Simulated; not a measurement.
# BPd2: one candidate of a structure search, part 2 of 2

The task: take a trial cell of BPd2 to zero force and stress.

DFT PBE, scalar-relativistic, plane waves, PAW. The steps go on from the part before.

## 4. Spin check on a coarse mesh

input.yaml

```yaml
crystal:
  lattice:
    - [2.9237103149, 0.0, 0.0]
    - [-1.4618551575, 2.532007406, 0.0]
    - [0.0, 0.0, 10.2958449325]
  atoms:
    - { symbol: B, position: [0.6666666667, 0.3333333333, 0.75] }
    - { symbol: B, position: [0.3333333333, 0.6666666667, 0.25] }
    - { symbol: Pd, position: [0.3333333333, 0.6666666667, 0.883220824], spin: 1.0 }
    - { symbol: Pd, position: [0.6666666667, 0.3333333333, 0.383220824], spin: 1.0 }
    - { symbol: Pd, position: [0.3333333333, 0.6666666667, 0.616779176], spin: 1.0 }
    - { symbol: Pd, position: [0.6666666667, 0.3333333333, 0.116779176], spin: 1.0 }
basis:
  ecutwfc: 420
kpoints:
  mp_grid: { grid: [6, 6, 2] }
hamiltonian:
  xc: pbe
scf:
  occupations: { method: gaussian, width: 0.1 }
  lower_state_search: "off"
output:
  forces: true
  stress: true
  eigenvalues: true
  populations: true
magnetization:
  spin_polarized: true
```

Command:

```console
> dft run input.yaml --threads 1 --pin off --max-ram 2560MiB --backend cpu --events-out ev --progress --plain --runs-dir out
```

Standard output (excerpt; [...] marks lines left out):

```text
[...]
SCF converged after 14 iterations
Magnetization: 0.0000 μB (39.0000 up, 39.0000 down)
Absolute magnetization: 0.0000 μB (∫|ρ↑−ρ↓|, with the PAW one-centre terms)
Spin contamination: 0.0000 ħ² per cell (⟨S²⟩ above its minimum at these occupations)
Per-site moments (μB) at R_I (Å): [(2.3834848242219406e-6, 0.8971950565046315), (2.383484824303876e-6, 0.8971950565046315), (-1.4875060216780154e-6, 0.8971950565046316), (-1.4875060216718457e-6, 0.8971950565046315), (-1.4875060216942361e-6, 0.8971950565046315), (-1.487506021679873e-6, [...]
Free energy (F): -28204.089662 eV
[...]
E sigma→0 (E₀):  -28204.088149 eV
Entropy (-TS):   -0.003025 eV (-0.504 meV/atom)
Fermi energy:    17.648920 eV
[...]
--- Forces (eV/Å), atoms counted from 1 ---
  atom   1  B     -0.00000000    -0.00000000     0.00000000
  atom   2  B      0.00000000     0.00000000     0.00000000
  atom   3  Pd     0.00000000    -0.00000000     0.00263043
  atom   4  Pd    -0.00000000     0.00000000     0.00263043
  atom   5  Pd     0.00000000    -0.00000000    -0.00263043
  atom   6  Pd    -0.00000000     0.00000000    -0.00263043
[...]
--- Stress (GPa, compression-positive) ---
        0.122511      -0.000000       0.000000
       -0.000000       0.122511       0.000000
        0.000000       0.000000       0.043330
  P = ⅓ Tr σ = 0.0961 GPa (0.961 kbar)
--- Band table (eV; the first three rows and the last of 28) ---
[...]
--- Löwdin populations: 6 sites ---
  site symbol       q [e]    m [muB]
     0      B      4.1211     0.0000
     1      B      4.1211     0.0000
     2     Pd     17.1652    -0.0000
     3     Pd     17.1652    -0.0000
     4     Pd     17.1652    -0.0000
     5     Pd     17.1652    -0.0000
  spilling = 0.014064 (of n_electrons = 78.000000)
```

Run time: 6.6 s. Hardware: 1 thread of Intel Xeon Platinum 8375C at 2.90GHz (Ice Lake), shared host; peak memory 0.47 GiB.

Per atom:

```
atom  Löwdin electrons
  B1              4.12
  B2              4.12
 Pd3             17.17
 Pd4             17.17
 Pd5             17.17
 Pd6             17.17
```

The Löwdin counts miss 1.10 of the 78 electrons, which the atomic orbitals do not span, so they are no charges.

The same cell is solved with trial moments on Pd. The largest site moment that stays is 0.00 μB and the cell's total 0.00 μB. The workflow keeps spin only above 0.25 μB on a site, so the next run goes without spin.

## 5. Relaxation on the finer mesh

The end of the coarse run is made exact in the group found at a tolerance of 0.06 Å and reduced to its primitive cell.

input.yaml

```yaml
crystal:
  lattice:
    - [2.9237103149, 0.0, 0.0]
    - [-1.4618551575, 2.532007406, 0.0]
    - [0.0, 0.0, 10.2958449325]
  atoms:
    - { symbol: B, position: [0.6666666667, 0.3333333333, 0.75] }
    - { symbol: B, position: [0.3333333333, 0.6666666667, 0.25] }
    - { symbol: Pd, position: [0.3333333333, 0.6666666667, 0.883220824] }
    - { symbol: Pd, position: [0.6666666667, 0.3333333333, 0.383220824] }
    - { symbol: Pd, position: [0.3333333333, 0.6666666667, 0.616779176] }
    - { symbol: Pd, position: [0.6666666667, 0.3333333333, 0.116779176] }
basis:
  ecutwfc: 420
kpoints:
  mp_grid: { grid: [12, 12, 4] }
hamiltonian:
  xc: pbe
scf:
  occupations: { method: gaussian, width: 0.1 }
output:
  forces: true
  stress: true
  eigenvalues: true
  write_density: true
  write_potential: true
  elf: true
  volumetric_format: npy
relax:
  adjacent_minimum: "off"
  f_tol: 0.01
  max_steps: 80
  cell: { stress_tol: 0.05 }
```

Command:

```console
> dft run input.yaml --threads 1 --pin off --max-ram 2560MiB --backend cpu --events-out ev --progress --plain --runs-dir out
```

Standard output (excerpt; [...] marks lines left out):

```text
Warning: RAYON_NUM_THREADS=1 ignored (pool sized by the plan → 1); use --threads N
[...]
[... 4 set-up lines as earlier in the session ...]
[...]
Crystal: 6 atoms, lattice volume = 76.219 Å³
Basis set: ecut = 420 eV, 1487 PW (Γ), exchange–correlation on 40×40×144 points (8 copies of the dense FFT grid, shifted against one another)
Bands: 47, of which v1, the nominal top of the filled ones, is band 39 counted from 1 (38 counted from 0)
[... 1 set-up line as earlier in the session ...]
Space group: P63/mmc (ITA 194), of the structure as read, at distance tolerance 4.2e-5 Å
k-points: 57 of 576
[...]
SCF iter   1: F=—  HF=-28204.027132 eV  |F-HF|=—  |Δ(HF+E_count)|=         —  Δρ=5.24e-3  dr2=1.46e-2  ethr=1.77e-3  ⟨swp⟩=5.7  Hψ=9705  notcnv=0  defer=35
[...]
        0.000000       0.000000      -0.036464
  P = ⅓ Tr σ = -0.0132 GPa (-0.132 kbar)
--- Band table (eV; the first three rows and the last of 57) ---
[...]
--- Relaxed structure (3 steps of the walk, 3 accepted, 1 SCFs on fresh bases) ---
  F+E_penalty+E_count = -28204.03007338 eV   max|allowed force component| = 1.597e-3 eV/Å   (the final SCF, on the basis selected at the relaxed cell)
  cell:  # Å, volume = 75.9725 Å³
    - [2.9133041464227927, 2.8764721769428485e-11, 0.0]
    - [-1.4566520732363073, 2.5229953997382957, 0.0]
    - [0.0, 0.0, 10.336037387701097]
  atoms:
    - { symbol: B, position: [0.6666666666666667, 0.33333333333333337, 0.75] }
    - { symbol: B, position: [0.33333333333333337, 0.6666666666666667, 0.25] }
    - { symbol: Pd, position: [0.33333333333333337, 0.6666666666666667, 0.8836020813850046] }
    - { symbol: Pd, position: [0.6666666666666667, 0.33333333333333337, 0.3836020813850045] }
    - { symbol: Pd, position: [0.33333333333333337, 0.6666666666666667, 0.6163979186149955] }
    - { symbol: Pd, position: [0.6666666666666667, 0.33333333333333337, 0.11639791861499546] }
```

Run time: 31 s. Hardware: 1 thread of Intel Xeon Platinum 8375C at 2.90GHz (Ice Lake), shared host; peak memory 0.54 GiB.

Step by step:

| step | E - E(step 1) (eV/cell) | largest force component (eV/Å) | pressure (GPa) | volume (Å³) |
| --- | --- | --- | --- | --- |
| 1 | 0.0000 | 0.0844 | -0.14 | 76.22 |
| 2 | -0.0021 | 0.0244 | 0.42 | 75.75 |
| 3 | -0.0024 | 0.0015 | -0.01 | 75.97 |
| 4 | -0.0023 | 0.0016 | -0.01 | 75.97 |

Step 1 is the start. Step 4 repeats the geometry before it on a plane-wave basis chosen anew for that cell, so its energy need not be comparable with the rows above.

|  | before | after | change |
| --- | --- | --- | --- |
| a (Å) | 2.924 | 2.913 | -0.4 % |
| b (Å) | 2.924 | 2.913 | -0.4 % |
| c (Å) | 10.296 | 10.336 | +0.4 % |
| volume (Å³/atom) | 12.70 | 12.66 | -0.3 % |
| shortest distance (Å) | 2.175 | 2.176 | +0.1 % |
| space group (0.01 Å) | P6_3/mmc | P6_3/mmc | same |

The run keeps the 24 symmetry operations of the start, so it could not have lowered the symmetry.

Density in a lattice plane of the grid's cell (edges 2.91 and 10.34 Å, at 0.333 of the third edge), which holds B and Pd.

Ten even steps from ' ' (0.16 e/Å³) to '@' (13.27 e/Å³):
```
            
            
            
            
            
            
            
            
            
            
      ..::..
      ++@@++
      ==%%==
        ..  
            
        ..  
      ==%%==
      ++@@++
      ..::..
            
```
Columns run along the first of these edges and rows up along the second, over one cell in 6 and 20 even steps from the bottom left corner. Atoms in the plane (fractional): B at (0.67, 0.75), Pd at (0.67, 0.38), Pd at (0.67, 0.12).

ELF in the same plane.

Ten even steps from '0' (0.02) to '9' (0.62):
```
222232
454232
454575
535979
737505
535979
454575
454232
222232
222232
222686
424848
434878
575454
777434
575454
434878
424848
222686
222232
```
Columns run along the first of these edges and rows up along the second, over one cell in 6 and 20 even steps from the bottom left corner. Atoms in the plane (fractional): B at (0.67, 0.75), Pd at (0.67, 0.38), Pd at (0.67, 0.12).

Both are smooth fields of the valence electrons: close to the nuclei they are not physical.

Maxima of ELF outside the ion cores: 0.68 on the B–Pd line, 0.7 Å from B; 0.66 in the shell around B, 0.7 Å from B.

## 6. Results

The summary covers parts 1 to 2. Changes of volume or cell count from the first structure of part 1.

```
                              quantity                                                                        value
symmetry at the end (tolerance 0.05 Å)                                               space group P6_3/mmc (No. 194)
                     conventional cell  a = 2.913 Å, b = 2.913 Å, c = 10.336 Å, α = 90.00°, β = 90.00°, γ = 120.00°
                                volume                                                                12.66 Å³/atom
              energy over the elements                                                                -0.13 eV/atom
                       gap on the mesh                                                                 none (metal)
```

In words: The space group P6_3/mmc (No. 194) is kept, and the volume per atom grows by 14.4 % from the first guess. A negative formation energy is needed for stability but isn't enough; other structures and compounds were not set against it here. No finished test with a distortion of lower symmetry is shown, so the end may be a saddle point. Other magnetic orders were not searched.
